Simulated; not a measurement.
# RhGe: the cost of one run


## Step 1: Starting point

It takes space group P2_13 (No. 198, cubic). The conventional cell has a = 4.908 Å, b = 4.908 Å, c = 4.908 Å, α = 90.00°, β = 90.00°, γ = 90.00°. Ge (site symmetry 3) has 4 Rh at 2.42 to 2.47 Å as nearest neighbours. Rh (site symmetry 3) has 4 Ge at 2.42 to 2.47 Å as nearest neighbours.

Coordinates:

```
Ge Rh
1.0
     4.90839    0.00000    0.00000
     0.00000    4.90839    0.00000
     0.00000    0.00000    4.90839
Ge Rh
4 4
Direct
  0.16628 0.33372 0.66628
  0.33372 0.66628 0.16628
  0.66628 0.16628 0.33372
  0.83372 0.83372 0.83372
  0.88221 0.61779 0.38221
  0.61779 0.38221 0.88221
  0.38221 0.88221 0.61779
  0.11779 0.11779 0.11779
```

The moments start at Rh 1.00 μB.

## Step 2: First run, at the start cell

The input, input.yaml:

```yaml
crystal:
  lattice:
    - [4.90838903, 0.0, 0.0]
    - [0.0, 4.90838903, 0.0]
    - [0.0, 0.0, 4.90838903]
  atoms:
    - { symbol: Ge, position: [0.16628187, 0.33371813, 0.66628187] }
    - { symbol: Ge, position: [0.33371813, 0.66628187, 0.16628187] }
    - { symbol: Ge, position: [0.66628187, 0.16628187, 0.33371813] }
    - { symbol: Ge, position: [0.83371813, 0.83371813, 0.83371813] }
    - { symbol: Rh, position: [0.88220944, 0.61779056, 0.38220944], spin: 1.0 }
    - { symbol: Rh, position: [0.61779056, 0.38220944, 0.88220944], spin: 1.0 }
    - { symbol: Rh, position: [0.38220944, 0.88220944, 0.61779056], spin: 1.0 }
    - { symbol: Rh, position: [0.11779056, 0.11779056, 0.11779056], spin: 1.0 }
basis:
  ecutwfc: 420
  ecutrho_ratio: 4
kpoints:
  mp_grid: { grid: [4, 4, 4] }
hamiltonian:
  xc: pbe
scf:
  occupations: { method: gaussian, width: 0.05 }
output:
  forces: true
  stress: true
  eigenvalues: true
  populations: true
magnetization:
  spin_polarized: true
relax:
  f_tol: 0.03
  max_steps: 60
  cell: { stress_tol: 0.3 }
```

The run is started by

```sh
dft run input.yaml --threads 4 --pin off --max-ram 10240MiB --backend cpu --events-out ev --progress --plain --runs-dir out
```

What time and memory should one allow on 4 threads of Arm Neoverse V1, shared host?

About 29 s, with a peak of 0.59 GiB.
